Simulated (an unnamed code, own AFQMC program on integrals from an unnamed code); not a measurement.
# WCl (doublet): AFQMC on the coupled-cluster ladder at distance W1–Cl2 = 2.026 Å, def2-SVP

How near does AFQMC come to the top of the ladder for WCl (doublet)?

Program: unnamed code, Gaussian basis, and an in-house AFQMC program on its integrals; all values are calculated. Level of theory: def2-SVP, frozen cores. These are calculated values, not measurements.

Plan: PBE (unrestricted); r2SCAN (unrestricted); PBE0 (unrestricted); B3LYP (unrestricted); wB97M-V (unrestricted); B2PLYP (unrestricted); CCSD(T) on UHF; Phaseless AFQMC, single-determinant trial on UHF; CCSD(T) on ROHF; Phaseless AFQMC, CISD trial on ROHF; Phaseless AFQMC, single-determinant trial on ROHF; Free-projection AFQMC, CISD trial on ROHF.

30 further runs of the same task are left out: 3 for a known fault of the program, 17 that didn't finish, 10 set aside as unsound or not needed. Runs told in other sessions of the task aren't counted.

**1. What is computed**

The geometry derives from a PBE0/def2-TZVP stationary point (not a proven minimum). One bond is set to the value named and the two fragments are kept rigid. No spin-orbit coupling is included. Elements past krypton take def2 core potentials.

2 atoms, charge 0, spin multiplicity 2.

Atoms are counted from 1 here; the program's logs count them from 0.

Bond lengths: W1–Cl2 2.026 Å.

**2. PBE (unrestricted)**

in.yaml

```yaml
crystal:
  periodic: [false, false, false]
  atoms:
    - {symbol: W, position_ang: [0.000000, 0.000000, 0.000000]}
    - {symbol: Cl, position_ang: [0.000000, 0.000000, 2.026000]}
basis:
  gaussian: {orbitals: def2-SVP}
magnetization: {spin_polarized: true, initial_magnetization: 1}
hamiltonian: {xc: {name: PBE}}
output: {orbitals: {seedname: orbitals}}
```

The run is started by

```bash
$ dft run in.yaml --threads 1 --pin off --events-out ev --progress --plain --max-ram 1382MiB
```

The log of the run:

```text
Functional definition: PBE
  name "PBE"
  cite "Perdew, Burke & Ernzerhof, Phys. Rev. Lett. 77, 3865 (1996) doi:10.1103/PhysRevLett.77.3865"
  parent pbe
  parameter kappa = 0.804
  parameter beta = 0.06672455060314922
  exchange = pbe_x(kappa = kappa, mu = beta*pi^2/3)
  correlation = pbe_c(beta = beta)
502 factors; their error is unknown
mean field evaluation 1: about -14332.5095 eV, gradient 2.2e1 eV
mean field evaluation 2: about -14304.2494 eV, gradient 6.0e1 eV
mean field evaluation 4: about -14334.3189 eV, gradient 1.4e1 eV
mean field evaluation 8: about -14336.1750 eV, gradient 5.8e-1 eV
mean field evaluation 16: about -14336.1409 eV, gradient 1.2e-3 eV
mean field evaluation 32: about -14336.2710 eV, gradient 8.7e-2 eV
mean field evaluation 64: about -14336.0908 eV, gradient 6.3e-4 eV
mean field evaluation 96: about -14335.6784 eV, gradient 5.8e-2 eV
mean field evaluation 128: about -14336.0877 eV, gradient 3.7e0 eV
mean field evaluation 160: about -14336.0596 eV, gradient 4.5e-5 eV
mean field evaluation 192: about -14335.0478 eV, gradient 2.0e-5 eV
mean field -14336.27253147 eV, -526.8482980569 hartree, gradient 1.0e-5 eV, S^2 2.163068; 5 other end points of the search recorded, 0 dependent functions left out
reference -14336.27256541 eV, -526.8482993043 hartree; 16, 15 occupied and 34, 35 virtual orbitals, 502 factors
Total energy: -14336.27256541 eV, -526.8482993043 hartree
```

It took 24 s on 1 thread of Intel Xeon Platinum 8259CL at 2.50GHz (Skylake/Cascade Lake), shared host.

From the report: ⟨S²⟩ of the determinant 2.163 (pure doublet: 0.75). The determinant of PBE (⟨S²⟩ 2.16) is far from a pure spin state, so its energy mixes those of several spin states; that is harmless only where they are near-degenerate.

**3. r2SCAN (unrestricted)**

in.yaml: that of step 2 with these lines changed.

```diff
@@ -8,3 +8,2 @@
 magnetization: {spin_polarized: true, initial_magnetization: 1}
-hamiltonian: {xc: {name: PBE}}
-output: {orbitals: {seedname: orbitals}}
+hamiltonian: {xc: {name: r2SCAN}}
```

Same command.

The log of the run, cut to the lines that bear on the results:

```text
Functional definition: r2SCAN
  name "r2SCAN"
  cite "Furness, Kaplan, Ning, Perdew & Sun, J. Phys. Chem. Lett. 11, 8208 (2020) doi:10.1021/acs.jpclett.0c02405"
  cite "Furness, Kaplan, Ning, Perdew & Sun, J. Phys. Chem. Lett. 11, 9248 (2020) doi:10.1021/acs.jpclett.0c03077"
  parent r2scan
[...]
502 factors; their error is unknown
[...]
mean field -14340.70908517 eV, -527.0113383982 hartree, gradient 1.2e-5 eV, S^2 2.332636; 29 other end points of the search recorded, 0 dependent functions left out
reference -14340.70910560 eV, -527.0113391492 hartree; 16, 15 occupied and 34, 35 virtual orbitals, 502 factors
Total energy: -14340.70910560 eV, -527.0113391492 hartree
```

Run time: 77 s. Hardware: 1 thread of Intel Xeon Platinum 8259CL at 2.50GHz (Skylake/Cascade Lake), shared host.

From the report: ⟨S²⟩ of the determinant 2.333 (pure doublet: 0.75). The determinant of r2SCAN (⟨S²⟩ 2.33) is far from a pure spin state, so its energy mixes those of several spin states; that is harmless only where they are near-degenerate.

**4. PBE0 (unrestricted)**

in.yaml: that of step 3 with these lines changed.

```diff
@@ -8,2 +8,3 @@
 magnetization: {spin_polarized: true, initial_magnetization: 1}
-hamiltonian: {xc: {name: r2SCAN}}
+hamiltonian: {xc: {name: PBE0}}
+output: {orbitals: {seedname: orbitals}}
```

The command is unchanged.

The log of the run, cut to the lines that bear on the results:

```text
Functional definition: PBE0
  name "PBE0"
  cite "Adamo & Barone, J. Chem. Phys. 110, 6158 (1999) doi:10.1063/1.478522"
  cite "Perdew, Burke & Ernzerhof, Phys. Rev. Lett. 77, 3865 (1996) doi:10.1103/PhysRevLett.77.3865"
  parent pbe
[...]
477 factors; integrals over basis functions are off by at most 1.1e-3 eV
[...]
mean field -14335.98955240 eV, -526.8378987681 hartree, gradient 8.0e-6 eV, S^2 2.238345; 11 other end points of the search recorded, 0 dependent functions left out
reference -14335.98957816 eV, -526.8378997145 hartree; 16, 15 occupied and 34, 35 virtual orbitals, 477 factors
Total energy: -14335.98957816 eV, -526.8378997145 hartree
```

It took 14 s on 1 thread of Intel Xeon Platinum 8259CL at 2.50GHz (Skylake/Cascade Lake), shared host.

From the report: ⟨S²⟩ of the determinant 2.238 (pure doublet: 0.75). The determinant of PBE0 (⟨S²⟩ 2.24) is far from a pure spin state, so its energy mixes those of several spin states; that is harmless only where they are near-degenerate.

**5. B3LYP (unrestricted)**

in.yaml: that of step 4 with these lines changed.

```diff
@@ -8,3 +8,2 @@
 magnetization: {spin_polarized: true, initial_magnetization: 1}
-hamiltonian: {xc: {name: PBE0}}
-output: {orbitals: {seedname: orbitals}}
+hamiltonian: {xc: {name: B3LYP}}
```

Launched as before.

The log of the run, cut to the lines that bear on the results:

```text
Functional definition: B3LYP
  name "B3LYP"
  cite "Stephens, Devlin, Chabalowski & Frisch, J. Phys. Chem. 98, 11623 (1994) doi:10.1021/j100096a001"
  cite "Becke, Phys. Rev. A 38, 3098 (1988) doi:10.1103/PhysRevA.38.3098"
  cite "Lee, Yang & Parr, Phys. Rev. B 37, 785 (1988) doi:10.1103/PhysRevB.37.785"
  cite "Vosko, Wilk & Nusair, Can. J. Phys. 58, 1200 (1980) doi:10.1139/p80-159"
[...]
477 factors; integrals over basis functions are off by at most 1.1e-3 eV
[...]
mean field -14341.44778090 eV, -527.0384849657 hartree, gradient 7.1e-6 eV, S^2 2.033576; 13 other end points of the search recorded, 0 dependent functions left out
reference -14341.44795986 eV, -527.0384915424 hartree; 16, 15 occupied and 34, 35 virtual orbitals, 477 factors
Total energy: -14341.44795986 eV, -527.0384915424 hartree
```

It took 42 s on 1 thread of Intel Xeon Platinum 8259CL at 2.50GHz (Skylake/Cascade Lake), shared host.

From the report: ⟨S²⟩ of the determinant 2.034 (pure doublet: 0.75). The determinant of B3LYP (⟨S²⟩ 2.03) is far from a pure spin state, so its energy mixes those of several spin states; that is harmless only where they are near-degenerate.

**6. wB97M-V (unrestricted)**

in.yaml: that of step 5 with these lines changed.

```diff
@@ -8,2 +8,3 @@
 magnetization: {spin_polarized: true, initial_magnetization: 1}
-hamiltonian: {xc: {name: B3LYP}}
+hamiltonian: {xc: {name: wB97M-V}}
+output: {orbitals: {seedname: orbitals}}
```

The command is unchanged.

The log of the run, cut to the lines that bear on the results:

```text
Functional definition: wB97M-V
  name "wB97M-V"
  cite "Mardirossian & Head-Gordon, J. Chem. Phys. 144, 214110 (2016) doi:10.1063/1.4952647"
  cite "Becke, J. Chem. Phys. 107, 8554 (1997) doi:10.1063/1.475007"
  cite "Vydrov & Van Voorhis, J. Chem. Phys. 133, 244103 (2010) doi:10.1063/1.3521275"
  # Of w^i u^j: cxij and so on, Table III.
[...]
  gx(w, u) = 1 - cx + cx01*u + cx10*w
  gss(w, u) = css00 + css04*u^4 + css10*w + css20*w^2 + css43*w^4*u^3
  gos(w, u) = cos00 + cos10*w + (cos20 + cos21*u)*w^2 + (cos60 + cos61*u)*w^6
[...]
      + integral(e_c_pw_mod_opposite_spin*gos(b97_w_opposite, b97_u_opposite)) + vv10(b, c)
477 factors; integrals over basis functions are off by at most 1.1e-3 eV
106 factors; integrals over basis functions are off by at most 8.7e-4 eV
[...]
mean field -14337.23016380 eV, -526.8834903961 hartree, gradient 7.1e-6 eV, S^2 2.018806; 13 other end points of the search recorded, 0 dependent functions left out
reference -14337.23020130 eV, -526.8834917742 hartree; 16, 15 occupied and 34, 35 virtual orbitals, 477 factors
Total energy: -14337.23020130 eV, -526.8834917742 hartree
```

It took 82 s on 1 thread of Intel Xeon Platinum 8259CL at 2.50GHz (Skylake/Cascade Lake), shared host; peak memory 0.28 GiB.

From the report: ⟨S²⟩ of the determinant 2.019 (pure doublet: 0.75). The determinant of wB97M-V (⟨S²⟩ 2.02) is far from a pure spin state, so its energy mixes those of several spin states; that is harmless only where they are near-degenerate.

**7. B2PLYP (unrestricted)**

in.yaml: that of step 6 with these lines changed.

```diff
@@ -8,3 +8,3 @@
 magnetization: {spin_polarized: true, initial_magnetization: 1}
-hamiltonian: {xc: {name: wB97M-V}}
-output: {orbitals: {seedname: orbitals}}
+hamiltonian: {xc: {name: B2PLYP}}
+correlation: {electrons: outside_noble_gas}
```

The command is unchanged.

The log of the run, cut to the lines that bear on the results:

```text
Functional definition: B2PLYP
  name "B2PLYP"
  cite "Grimme, J. Chem. Phys. 124, 034108 (2006) doi:10.1063/1.2148954"
  cite "Becke, Phys. Rev. A 38, 3098 (1988) doi:10.1103/PhysRevA.38.3098"
  cite "Lee, Yang & Parr, Phys. Rev. B 37, 785 (1988) doi:10.1103/PhysRevB.37.785"
[...]
477 factors; integrals over basis functions are off by at most 1.1e-3 eV
[...]
mean field -14328.48958652 eV, -526.5622801055 hartree, gradient 4.2e-6 eV, S^2 2.201646; 14 other end points of the search recorded, 0 dependent functions left out
9 core orbitals not correlated: weight in the atoms' cores, before any rotation towards them, 0.995 or more for the frozen orbitals, at most 0.004 for the correlated occupied ones
reference -14328.48969896 eV, -526.5622842376 hartree; 7, 6 occupied and 34, 35 virtual orbitals, 477 factors
second order -8.10375119 eV of doubles, -0.00000000 eV of singles
Total energy: -14330.67771178 eV, -526.6426922257 hartree
```

Wall time 33 s (1 thread of Intel Xeon Platinum 8259CL at 2.50GHz (Skylake/Cascade Lake), shared host).

From the report: ⟨S²⟩ of the determinant 2.202 (pure doublet: 0.75). The determinant of B2PLYP (⟨S²⟩ 2.20) is far from a pure spin state, so its energy mixes those of several spin states; that is harmless only where they are near-degenerate.

**8. CCSD(T) on UHF**

in.yaml: that of step 7 with these lines changed.

```diff
@@ -8,3 +8,2 @@
 magnetization: {spin_polarized: true, initial_magnetization: 1}
-hamiltonian: {xc: {name: B2PLYP}}
-correlation: {electrons: outside_noble_gas}
+correlation: {method: ccsd_t, electrons: outside_noble_gas, hamiltonian_folder: ham}
```

The command is unchanged.

The log of the run, cut to the lines that bear on the results:

```text
Functional definition: HF
  name "HF"
  cite "Fock, Z. Phys. 61, 126 (1930) doi:10.1007/BF01340294"
  parent pbe
[...]
477 factors; integrals over basis functions are off by at most 1.1e-3 eV
[...]
mean field -14303.56722074 eV, -525.6464000562 hartree, gradient 9.0e-6 eV, S^2 2.461662; 50 other end points of the search recorded, 0 dependent functions left out
determinant -14303.56722074 eV, -525.6464000562 hartree, with singles and doubles -14310.57663798 eV, -525.9039913885 hartree
determinant -14303.45824124 eV, -525.6423951334 hartree, with singles and doubles -14310.39728294 eV, -525.8974002125 hartree
determinant -14303.44805303 eV, -525.6420207236 hartree, with singles and doubles -14310.38490440 eV, -525.8969453096 hartree
determinant -14303.41544180 eV, -525.6408222828 hartree, with singles and doubles -14310.45533894 eV, -525.8995337309 hartree
[...]
determinant -14302.93487632 eV, -525.6231618273 hartree, with singles and doubles -14310.14020811 eV, -525.8879528867 hartree
determinant -14302.34492362 eV, -525.6014814655 hartree, with singles and doubles -14309.64353182 eV, -525.8697003696 hartree
9 core orbitals not correlated: weight in the atoms' cores, before any rotation towards them, 0.994 or more for the frozen orbitals, at most 0.006 for the correlated occupied ones
reference -14303.56722074 eV, -525.6464000562 hartree; 7, 6 occupied and 34, 35 virtual orbitals, 477 factors
second order -6.25800509 eV of doubles, -0.00000000 eV of singles
cycle   1  -7.23942990 eV  change    1.9e-6 eV  update   6.9e-6
[...]
cycle   9  -7.23940508 eV  change    2.6e-6 eV  update   1.2e-6
perturbative correction -0.61692225 eV, -0.0226714746 hartree
WARN: the results are in doubt because among natural orbitals the method converges to other amplitudes
Total energy: -14311.42354807 eV, -525.9351147602 hartree
In doubt: among natural orbitals the method converges to other amplitudes
```

It took 2.6 min on 1 thread of Intel Xeon Platinum 8259CL at 2.50GHz (Skylake/Cascade Lake), shared host.

From the report: ⟨S²⟩ of the determinant 2.462 (pure doublet: 0.75); correlation -7.8563 eV; T1 0.029; largest double amplitude 0.28. The determinant of CCSD(T) (⟨S²⟩ 2.46) is far from a pure spin state, so its energy mixes those of several spin states; high orders of coupled cluster remove much of that, low ones don't. Mind the lines of doubt at the end of the log.

This run also writes the integrals to the folder ham.

**9. Phaseless AFQMC, single-determinant trial on UHF**

It reads the integrals that the CCSD(T) run on this determinant wrote.

The run is started by

```bash
$ afqmc ham --method phaseless --trial hf --walkers 120 --populations 1 --least-time 40 --time-step 0.005 --steps-per-block 20 --equilibration-blocks 160 --max-blocks 600 --target-error 0.00129 --factor-cut 1e-05 --start spin_pure --seed 2856 --taylor-order 6
```

The log of the run:

```text
orbitals 41  electrons 7 6  factors 335 of 477
reference energy -525.64640006 Eh
CCSD correlation -0.26604301 Eh in 33 cycles, weight of the determinant in the CISD state 0.6279
energy of the start -525.621058 Eh
 block  time / (1/Eh)  mean weight  energy / Eh
     1     0.100  0.9995  -525.675191
     2     0.200  1.0008  -525.709184
     3     0.300  1.0011  -525.751762
     4     0.400  1.0020  -525.768900
     5     0.500  1.0015  -525.792296
     6     0.600  0.9996  -525.802025
     7     0.700  1.0003  -525.808896
     8     0.800  0.9993  -525.815678
     9     0.900  1.0016  -525.817374
    10     1.000  1.0033  -525.836016
    20     2.000  1.0013  -525.846018
    39     3.900  1.0004  -525.915432
    58     5.800  0.9984  -525.923679
    77     7.700  1.0013  -525.910582
    96     9.600  1.0016  -525.915047
   115    11.500  1.0002  -525.868893
   134    13.400  0.9995  -525.921406
   153    15.300  1.0009  -525.870756
   172    17.200  1.0016  -525.847840
   191    19.100  0.9976  -525.894021
   210    21.000  0.9997  -525.898514
   229    22.900  1.0008  -525.915389
   248    24.800  0.9993  -525.882752
   267    26.700  1.0005  -525.899883
   286    28.600  1.0018  -525.910838
   305    30.500  1.0001  -525.849684
   324    32.400  0.9999  -525.862819
   343    34.300  1.0001  -525.868196
   362    36.200  0.9969  -525.888400
   381    38.100  1.0017  -525.882151
   400    40.000  1.0001  -525.903652
   419    41.900  1.0013  -525.882802
   438    43.800  0.9996  -525.872095
   457    45.700  1.0003  -525.870604
   476    47.600  1.0009  -525.876112
   495    49.500  1.0009  -525.875701
   514    51.400  0.9998  -525.870353
   533    53.300  1.0001  -525.892868
   552    55.200  0.9982  -525.879302
   571    57.100  0.9993  -525.903810
   590    59.000  1.0009  -525.868482
   609    60.900  1.0003  -525.871935
   628    62.800  0.9989  -525.899333
   647    64.700  0.9989  -525.886664
   666    66.600  1.0008  -525.870979
   685    68.500  1.0016  -525.880856
   704    70.400  0.9998  -525.897341
   723    72.300  0.9985  -525.888485
   742    74.200  1.0024  -525.872609
blocks merged  error / Eh  count
     1  0.000729  600
     2  0.000975  300
     4  0.001269  150
     8  0.001615  75
    16  0.001894  37
    32  0.001974  18
    64  0.002267  9
energy -525.887048 +/- 0.001974 Eh
```

Energy -14310.1156 ± 0.0537 eV. Caveats: constraint bias not in the error; error above the target; other amplitudes.

**10. CCSD(T) on ROHF**

in.yaml: that of step 8 with these lines changed.

```diff
@@ -7,3 +7,3 @@
   gaussian: {orbitals: def2-SVP}
-magnetization: {spin_polarized: true, initial_magnetization: 1}
+magnetization: {spin_polarized: false, initial_magnetization: 1}
 correlation: {method: ccsd_t, electrons: outside_noble_gas, hamiltonian_folder: ham}
```

The run is started by

```bash
$ dft run in.yaml --threads 1 --pin off --events-out ev --progress --plain --max-ram 1382MiB
```

The log of the run, cut to the lines that bear on the results:

```text
Functional definition: HF
  name "HF"
  cite "Fock, Z. Phys. 61, 126 (1930) doi:10.1007/BF01340294"
  parent pbe
[...]
477 factors; integrals over basis functions are off by at most 1.1e-3 eV
[...]
mean field -14302.53043219 eV, -525.6082987797 hartree, gradient 1.6e-6 eV, S^2 0.750000; 40 other end points of the search recorded, 0 dependent functions left out
[...]
determinant -14302.53043219 eV, -525.6082987797 hartree, with singles and doubles -14309.83547751 eV, -525.8767542438 hartree
determinant -14302.49418664 eV, -525.6069667803 hartree, with singles and doubles -14309.82867053 eV, -525.8765040916 hartree
determinant -14302.46127976 eV, -525.6057574746 hartree, with singles and doubles -14309.80207969 eV, -525.8755268965 hartree
determinant -14302.46127976 eV, -525.6057574746 hartree, with singles and doubles -14309.80207895 eV, -525.8755268692 hartree
[...]
determinant -14301.96064422 eV, -525.5873594580 hartree, with singles and doubles -14309.36444919 eV, -525.8594442720 hartree
determinant -14302.03693122 eV, -525.5901629535 hartree, with singles and doubles -14309.63879655 eV, -525.8695263518 hartree
determinant -14302.03693122 eV, -525.5901629535 hartree, with singles and doubles -14309.66561812 eV, -525.8705120261 hartree
unrestricted determinant -14303.56722074 eV, -525.6464000562 hartree, S^2 2.4617
9 core orbitals not correlated: weight in the atoms' cores, before any rotation towards them, 0.992 or more for the frozen orbitals, at most 0.006 for the correlated occupied ones
reference -14302.53043219 eV, -525.6082987797 hartree; 7, 6 occupied and 34, 35 virtual orbitals, 477 factors
second order -6.69933847 eV of doubles, -0.01297659 eV of singles
cycle   1  -7.31837563 eV  change    4.4e-7 eV  update   7.7e-6
perturbative correction -0.30312111 eV, -0.0111394954 hartree
Total energy: -14310.15192893 eV, -525.8883836189 hartree
```

Run time: 78 s. Hardware: 1 thread of Intel Xeon Platinum 8259CL at 2.50GHz (Skylake/Cascade Lake), shared host.

From the report: correlation -7.6215 eV; T1 0.034; largest double amplitude 0.08.

This run also writes the integrals to the folder ham.

(Part 1 of 2 ends here.)
